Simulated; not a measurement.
**CaMg: relaxation**

Aim: relax the structure. Runs: cell and atoms relaxed (PAW).

Computed with an electronic-structure code (DFT r²SCAN, frozen-core PAW, scalar-relativistic unless said, unless a step's input says otherwise).

3 further runs of the same task are left out: 3 set aside as unsound or not needed.

**1. The system as given**

Symmetry: P-6m2, No. 187, hexagonal system. Conventional cell: a = 3.668 Å, b = 3.668 Å, c = 5.622 Å, α = 90.00°, β = 90.00°, γ = 120.00°. Ca (site symmetry -6m2) has 6 Mg at 3.52 Å and 6 Ca at 3.67 Å as nearest neighbours. Mg (site symmetry -6m2) has 6 Ca at 3.52 Å and 6 Mg at 3.67 Å as nearest neighbours.

As a file:

```cif
data_structure
_symmetry_space_group_name_H-M 'P 1'
_symmetry_Int_Tables_number 1
_cell_length_a 3.6681
_cell_length_b 3.6681
_cell_length_c 5.6223
_cell_angle_alpha 90.000
_cell_angle_beta 90.000
_cell_angle_gamma 120.000
_cell_volume 65.51
loop_
_atom_site_label
_atom_site_type_symbol
_atom_site_fract_x
_atom_site_fract_y
_atom_site_fract_z
_atom_site_occupancy
Ca1 Ca 0.00000 0.00000 0.50000 1
Mg1 Mg 0.66667 0.33333 0.00000 1
```

Cartesian axes are those of the input's lattice vectors. The structure goes back to a database entry.

**2. Cell and atoms relaxed, PAW**

Input file input.yaml:

```yaml
crystal:
  lattice:
    - [3.66811854379, 0.0, 0.0]
    - [-1.83405927189, 3.17668384301, 0.0]
    - [0.0, 0.0, 5.622298]
  atoms:
    - { symbol: Ca, position: [0.0, 0.0, 0.5] }
    - { symbol: Mg, position: [0.666666666667, 0.333333333333, 0.0] }
kpoints:
  mp_grid: { grid: [12, 12, 6] }
scf:
  occupations: { method: fermi_dirac, width: 0.05 }
hamiltonian:
  xc: r2scan
  pseudopotentials: { kind: paw }
relax:
  f_tol: 0.002
  max_steps: 80
  cell: {}
output:
  forces: true
  stress: true
```

Run with:

```
$ dft run input.yaml --threads 2 --pin off --max-ram 6144MiB --backend cpu --events-out ev --progress --plain --runs-dir out
```

The program printed:

```text
Engine: dft
Pseudopotentials: kind: paw
Pseudopotential: Ca, paw, valence charge 10, recommended cutoff 500 eV (meta_gga), Ca.paw
Pseudopotential: Mg, paw, valence charge 10, recommended cutoff 500 eV (meta_gga), Mg.paw
Functional definition: r2SCAN
  parameter k0 = 0.174
  parameter k1 = 0.065
  parameter a1 = 4.9479
  exchange = r2scan_x(k0 = k0, k1 = k1, a1 = a1)
  correlation = r2scan_c
Crystal: 2 atoms, lattice volume = 65.514 Å³
Basis set: ecut = 500 eV, 1701 PW (Γ), exchange–correlation on 108×108×180 points (64 copies of the dense FFT grid, shifted against one another)
Bands: 14, of which v1, the nominal top of the filled ones, is band 10 counted from 1 (9 counted from 0)
Symmetry: 12 space group operations
Space group: P-6m2 (ITA 187), of the structure as read, at distance tolerance 4.0e-5 Å
k-points: 76 of 864 (time reversal used)
Non-local potential: Ca, projectors of the file, l = 0: 3, l = 1: 2, l = 2: 2
Non-local potential: Mg, projectors of the file, l = 0: 3, l = 1: 2, l = 2: 1
PAW form: soft (Blöchl's): semilocal exchange-correlation on the pseudo side does not see the compensation charge
PAW frozen core: Ca, regenerated for the run's functional (the file was generated under x = pbe(κ = 0.804, μ = 0.2195149727645171), c = pbe(β = 0.06672455060314922))
PAW frozen core: Mg, regenerated for the run's functional (the file was generated under x = pbe(κ = 0.804, μ = 0.2195149727645171), c = pbe(β = 0.06672455060314922))
PAW one-centre angular grid: Ca, 302 points (default); XC on 160 Gauss nodes
PAW one-centre angular grid: Mg, 302 points (default); XC on 224 Gauss nodes
Initial density: superposition of atomic densities (neutral atoms: chi_scale 0, normalization atom), corrected by the library's trained network
Initial wavefunctions: pseudopotential atomic-orbital guess
Functional: x = r2scan, c = r2scan; τ floored in thin density (d = 2e-4 eV/Å³)
SCF iter   1: F=—  HF=-3747.887025 eV  |F-HF|=—  |Δ(HF+E_count)|=         —  Δρ=6.13e-3  dr2=3.03e-2  dr2_τ=1.76e-3  ethr=1.77e-3  ⟨swp⟩=7.7  Hψ=7659  notcnv=0
preconditioner: auto → Kerker (q_TF=auto, 2.239 Å⁻¹)  [metal: Δε(μ)=0.021 eV  Ē_g=4.200 eV  σ=0.050 eV  W_gap=0.11  n_scr=10 (ndim 8)  ℏωp=9.2 eV  f_vac=0.000  D(μ)=1.16/eV (n_scr^D=2)]
SCF iter   2: F=—  HF=-3747.914738 eV  |F-HF|=—  |Δ(HF+E_count)|=   2.77e-2  Δρ=2.83e-3  dr2=8.24e-3  dr2_τ=1.15e-4  ethr=1.51e-4  ⟨swp⟩=3.0  Hψ=2732  notcnv=0
SCF iter   3: F=—  HF=-3747.914204 eV  |F-HF|=—  |Δ(HF+E_count)|=   5.34e-4  Δρ=9.33e-4  dr2=1.35e-3  dr2_τ=1.84e-5  ethr=4.12e-5  ⟨swp⟩=2.8  Hψ=1919  notcnv=0
SCF iter   4: F=—  HF=-3747.914246 eV  |F-HF|=—  |Δ(HF+E_count)|=   4.16e-5  Δρ=2.40e-4  dr2=5.16e-5  dr2_τ=2.74e-6  ethr=6.76e-6  ⟨swp⟩=2.8  Hψ=1586  notcnv=0
SCF iter   5: F=—  HF=-3747.914245 eV  |F-HF|=—  |Δ(HF+E_count)|=   6.64e-7  Δρ=8.22e-5  dr2=8.69e-6  dr2_τ=1.15e-7  ethr=2.58e-7  ⟨swp⟩=2.6  Hψ=1468  notcnv=0
SCF iter   6: F=—  HF=-3747.914245 eV  |F-HF|=—  |Δ(HF+E_count)|=   2.70e-7  Δρ=3.28e-5  dr2=1.73e-6  dr2_τ=3.10e-8  ethr=4.34e-8  ⟨swp⟩=2.1  Hψ=1601  notcnv=0
SCF iter   7: F=—  HF=-3747.914246 eV  |F-HF|=—  |Δ(HF+E_count)|=   1.35e-7  Δρ=9.19e-6  dr2=1.17e-7  dr2_τ=1.25e-9  ethr=8.67e-9  ⟨swp⟩=2.0  Hψ=1221  notcnv=0
SCF iter   8: F=-3747.914246 eV  HF=-3747.914246 eV  |F-HF|=5.31e-9  |Δ(HF+E_count)|=   3.89e-8  Δρ=2.34e-6  dr2=1.18e-8  dr2_τ=7.07e-11  ethr=5.00e-10  ⟨swp⟩=4.0  Hψ=3373  notcnv=0
SCF 1 converged in 8 iterations: F = -3747.914246 eV  dr2 = 1.18e-8
relax step   1: F+E_penalty+E_count = -3747.91424556 eV  Δ(F+E_penalty+E_count) = +0.000e0 eV  max|allowed force component| = 9.252e-18 eV/Å  Δτ_max = 0.0000 Å  P = +0.120 GPa  Ω = 65.514 Å³  (8 SCF iters, dr2 threshold 1.00e-7 eV, accepted)
Crystal: 2 atoms, lattice volume = 65.710 Å³
Initial density: handed on by an earlier stage of this run
Initial wavefunctions: those handed on with the density
iter 1 solved again at ethr=2.73e-7 eV; its pass at ethr=3.10e-3 eV (dr2=5.45e-5 eV) is discarded
SCF iter   1: F=—  HF=-3747.914445 eV  |F-HF|=—  |Δ(HF+E_count)|=         —  Δρ=1.64e-4  dr2=3.60e-5  dr2_τ=3.27e-4  ethr=2.73e-7  ⟨swp⟩=3.0  Hψ=7826  notcnv=0
preconditioner: auto → none  [metal: Δε(μ)=0.045 eV  Ē_g=4.108 eV  σ=0.050 eV  W_gap=0.22  n_scr=8 (ndim 8)  ℏωp=9.2 eV  f_vac=0.000  D(μ)=1.07/eV (n_scr^D=2)]
SCF iter   2: F=—  HF=-3747.915106 eV  |F-HF|=—  |Δ(HF+E_count)|=   6.61e-4  Δρ=8.49e-5  dr2=1.15e-5  dr2_τ=4.89e-7  ethr=1.80e-7  ⟨swp⟩=2.0  Hψ=1858  notcnv=0
SCF iter   3: F=—  HF=-3747.915106 eV  |F-HF|=—  |Δ(HF+E_count)|=   6.33e-8  Δρ=4.89e-5  dr2=1.97e-6  dr2_τ=6.60e-8  ethr=5.77e-8  ⟨swp⟩=2.0  Hψ=1212  notcnv=0
SCF iter   4: F=—  HF=-3747.915107 eV  |F-HF|=—  |Δ(HF+E_count)|=   1.13e-6  Δρ=1.45e-5  dr2=2.17e-7  dr2_τ=2.99e-8  ethr=9.83e-9  ⟨swp⟩=2.0  Hψ=1436  notcnv=0
SCF iter   5: F=-3747.915107 eV  HF=-3747.915107 eV  |F-HF|=8.62e-9  |Δ(HF+E_count)|=   1.82e-8  Δρ=4.18e-6  dr2=4.88e-9  dr2_τ=1.84e-9  ethr=1.00e-9  ⟨swp⟩=4.2  Hψ=3363  notcnv=0
SCF 2 converged in 5 iterations: F = -3747.915107 eV  dr2 = 4.88e-9
relax step   2: F+E_penalty+E_count = -3747.91510701 eV  Δ(F+E_penalty+E_count) = -8.615e-4 eV  max|allowed force component| = 6.361e-18 eV/Å  Δτ_max = 0.0000 Å  P = +0.081 GPa  Ω = 65.710 Å³  energy of the carried Pulay correction = -1.830e-5 eV  (5 SCF iters, dr2 threshold 2.00e-7 eV, accepted)
Crystal: 2 atoms, lattice volume = 66.017 Å³
Basis set: ecut = 500 eV, 1725 PW (Γ), exchange–correlation on 108×108×180 points (64 copies of the dense FFT grid, shifted against one another)
iter 1 solved again at ethr=4.26e-7 eV; its pass at ethr=3.10e-3 eV (dr2=8.53e-5 eV) is discarded
SCF iter   1: F=—  HF=-3747.914490 eV  |F-HF|=—  |Δ(HF+E_count)|=         —  Δρ=1.94e-4  dr2=5.77e-5  dr2_τ=4.68e-4  ethr=4.26e-7  ⟨swp⟩=3.0  Hψ=7701  notcnv=0
preconditioner: auto → none  [metal: Δε(μ)=0.035 eV  Ē_g=4.102 eV  σ=0.050 eV  W_gap=0.17  n_scr=8 (ndim 8)  ℏωp=9.1 eV  f_vac=0.000  D(μ)=1.09/eV (n_scr^D=2)]
SCF iter   2: F=—  HF=-3747.915441 eV  |F-HF|=—  |Δ(HF+E_count)|=   9.51e-4  Δρ=9.99e-5  dr2=1.63e-5  dr2_τ=7.03e-7  ethr=2.88e-7  ⟨swp⟩=2.0  Hψ=1857  notcnv=0
SCF iter   3: F=—  HF=-3747.915441 eV  |F-HF|=—  |Δ(HF+E_count)|=   6.40e-8  Δρ=5.87e-5  dr2=2.88e-6  dr2_τ=9.33e-8  ethr=8.15e-8  ⟨swp⟩=2.0  Hψ=1208  notcnv=0
SCF iter   4: F=—  HF=-3747.915443 eV  |F-HF|=—  |Δ(HF+E_count)|=   1.96e-6  Δρ=2.19e-5  dr2=5.13e-7  dr2_τ=6.70e-8  ethr=1.44e-8  ⟨swp⟩=2.0  Hψ=1445  notcnv=0
SCF iter   5: F=-3747.915443 eV  HF=-3747.915443 eV  |F-HF|=1.41e-8  |Δ(HF+E_count)|=   3.71e-8  Δρ=5.44e-6  dr2=1.00e-8  dr2_τ=3.14e-9  ethr=3.72e-10  ⟨swp⟩=3.8  Hψ=3984  notcnv=0
SCF 3 converged in 5 iterations: F = -3747.915443 eV  dr2 = 1.00e-8
relax step   3: F+E_penalty+E_count = -3747.91544255 eV  Δ(F+E_penalty+E_count) = -3.355e-4 eV  max|allowed force component| = 2.255e-17 eV/Å  Δτ_max = 0.0000 Å  P = +0.005 GPa  Ω = 66.017 Å³  energy of the carried Pulay correction = -4.877e-5 eV  (5 SCF iters, dr2 threshold 7.44e-8 eV, accepted)
Initial wavefunctions: pseudopotential atomic-orbital guess (no wavefunctions were taken with the density)
iter 1 solved again at ethr=1.66e-6 eV; its pass at ethr=3.10e-3 eV (dr2=3.32e-4 eV) is discarded
SCF iter   1: F=—  HF=-3747.915491 eV  |F-HF|=—  |Δ(HF+E_count)|=         —  Δρ=1.39e-5  dr2=1.69e-8  dr2_τ=4.63e-8  ethr=1.66e-6  ⟨swp⟩=2.0  Hψ=9894  notcnv=0
eigensolver tolerance schedule: the retry pair's looser diagonalisation over-reported the residual by 19614.56 of it (diagonalisation noise at an unbounded share of the residual, at the tolerance the schedule requests for it); recorded, not acted on — ethr = c·dr2/N_el stays at c = 1.0e-1
preconditioner: auto → none  [metal: Δε(μ)=0.036 eV  Ē_g=4.100 eV  σ=0.050 eV  W_gap=0.18  n_scr=8 (ndim 8)  ℏωp=9.1 eV  f_vac=0.000  D(μ)=1.09/eV (n_scr^D=2)]
SCF iter   2: F=—  HF=-3747.915492 eV  |F-HF|=—  |Δ(HF+E_count)|=   1.71e-6  Δρ=7.15e-6  dr2=4.76e-9  dr2_τ=4.44e-9  ethr=8.47e-11  ⟨swp⟩=3.3  Hψ=2440  notcnv=0
SCF iter   3: F=—  HF=-3747.915492 eV  |F-HF|=—  |Δ(HF+E_count)|=   3.67e-8  Δρ=1.24e-6  dr2=4.41e-9  dr2_τ=8.52e-11  ethr=2.38e-11  ⟨swp⟩=2.0  Hψ=1547  notcnv=0
SCF iter   4: F=—  HF=-3747.915492 eV  |F-HF|=—  |Δ(HF+E_count)|=  5.85e-10  Δρ=3.06e-7  dr2=5.93e-11  dr2_τ=9.62e-12  ethr=2.20e-11  ⟨swp⟩=2.0  Hψ=1222  notcnv=0
SCF iter   5: F=-3747.915492 eV  HF=-3747.915492 eV  |F-HF|=3.64e-12  |Δ(HF+E_count)|=  4.73e-11  Δρ=1.01e-7  dr2=1.08e-11  dr2_τ=1.12e-12  ethr=1.00e-12  ⟨swp⟩=6.0  Hψ=4659  notcnv=0
SCF 4 converged in 5 iterations: F = -3747.915492 eV  dr2 = 1.08e-11
relax step   4: F+E_penalty+E_count = -3747.91549239 eV  Δ(F+E_penalty+E_count) = -4.984e-5 eV  max|allowed force component| = 1.966e-17 eV/Å  Δτ_max = 0.0000 Å  P = +0.006 GPa  Ω = 66.017 Å³  stress off target by 9.07e-3 GPa  SCF on the basis re-selected at this cell (its energy is not comparable with the rows above)  (5 SCF iters)
basis re-selected at this cell: Δ(F+E_penalty+E_count) = -4.984e-5 eV, ΔP = +0.000 GPa vs the last step (what re-selecting the basis moved, of the pressure what is left beyond the Pulay correction that the steps carried, after the strain that the cell walked since its last selection, with what the two solves' SCF thresholds leave and, on support functions, any second-order correction that the steps lacked; it is no measure of the basis error at this ecutwfc). This SCF's stress stands 9.07e-3 GPa from its target on what of the cell is left free (relax.cell.stress_tol is 5.00e-2 GPa) and its largest allowed force component is 1.97e-17 eV/Å (relax.f_tol is 2.00e-3 eV/Å): within both
SCF converged after 5 iterations
Free energy (F): -3747.915492 eV
Harris-Foulkes:  -3747.915492 eV  (|F-HF|=3.64e-12)
Internal energy: -3747.905871 eV  (E = F + TS)
E sigma→0 (E₀):  -3747.910682 eV
Entropy (-TS):   -0.009621 eV (-4.811 meV/atom)
Fermi energy:    5.029682 eV
--- Per-component energies (eV) ---
  E_band       = -559.662173
  E_kinetic    = 349.614940
  E_local      = -2531.663551  (includes V_loc(G=0)·N_el)
  E_nonlocal   = 159.460172
  E_hartree    = 891.788110
  E_xc         = -160.960156
  E_vxc        = -229.213105  (∫ρ·V_xc dr)
  E_paw        = -1160.460624  (= ΣΔE_a)
  E_vpaw       = -105.530898  (= ΣTr[D̂ρ^β])
  E_aug_tail   = -0.000006  (compensation charges beyond the density's cutoff)
  E_vtau       = 14.094080  (kinetic-family band-sum trace: ∫τ·v_τ [+ j·A + Jᵃ·Aᵃ] dr)
  E_ewald      = -1295.437882
  E_core_change = -0.246873  (= ΣΔE_core)
  E_smearing   = -0.009621  (= −TS)
  E_closure    = 0.000000  (closes the sum)
  Σ components = -3747.915492   (vs F -3747.915492, Δ=0.00e0)
--- Forces (eV/Å), atoms counted from 1 ---
  atom   1  Ca     0.00000000     0.00000000     0.00000000
  atom   2  Mg    -0.00000000     0.00000000     0.00000000
  max |Σ_I F_I| component: 4.39e-17 eV/Å
--- Stress (GPa, compression-positive) ---
        0.009073      -0.000000       0.000000
       -0.000000       0.009073       0.000000
        0.000000       0.000000      -0.001101
  P = ⅓ Tr σ = 0.0057 GPa (0.057 kbar)
--- Relaxed structure (3 steps of the walk, 3 accepted, 1 SCFs on fresh bases) ---
  F+E_penalty+E_count = -3747.91549239 eV   max|allowed force component| = 1.966e-17 eV/Å   (the final SCF, on the basis selected at the relaxed cell)
  cell:  # Å, volume = 66.0174 Å³
    - [3.694856375588762, -2.9078384207290175e-12, 3.044797343257653e-20]
    - [-1.8474281877918628, 3.1998394845962186, -1.522398671626994e-20]
    - [4.666904247791433e-20, -3.581371258589946e-33, 5.5838378104741695]
  atoms:
    - { symbol: Ca, position: [6.624898082138281e-33, 3.700743415416348e-17, 0.5] }
    - { symbol: Mg, position: [0.6666666666666667, 0.3333333333333335, 6.69561582228375e-35] }
```

Wall time 26 s (2 threads of AMD EPYC 7R43 (Zen 3), shared host); peak memory 0.6 GiB.

Relaxation path:

```
step  energy from step 1 (eV/cell)  largest force component (eV/Å)  pressure (GPa)  volume (Å³)
   1                        0.0000                          0.0000            0.12        65.51
   2                       -0.0009                          0.0000            0.08        65.71
   3                       -0.0012                          0.0000            0.01        66.02
   4                       -0.0012                          0.0000            0.01        66.02
```

Step 1 is the start. Step 4 repeats the geometry before on a plane-wave basis chosen anew for that cell, so the energy can jump there without any move; the table keeps such jumps.

| input's cell | before | after | change |
| --- | --- | --- | --- |
| a (Å) | 3.668 | 3.695 | +0.7 % |
| b (Å) | 3.668 | 3.695 | +0.7 % |
| c (Å) | 5.622 | 5.584 | -0.7 % |
| volume (Å³/atom) | 32.76 | 33.01 | +0.8 % |

**3. Outcome**

```
quantity                                                                       value
    cell  a = 3.695 Å, b = 3.695 Å, c = 5.584 Å, α = 90.00°, β = 90.00°, γ = 120.00°
  volume                                                              33.009 Å³/atom
```

What this shows: The volume changes by +0.8 %. Cautions: frozen-core PAW files fitted under PBE, their cores solved anew for the functional of the run.
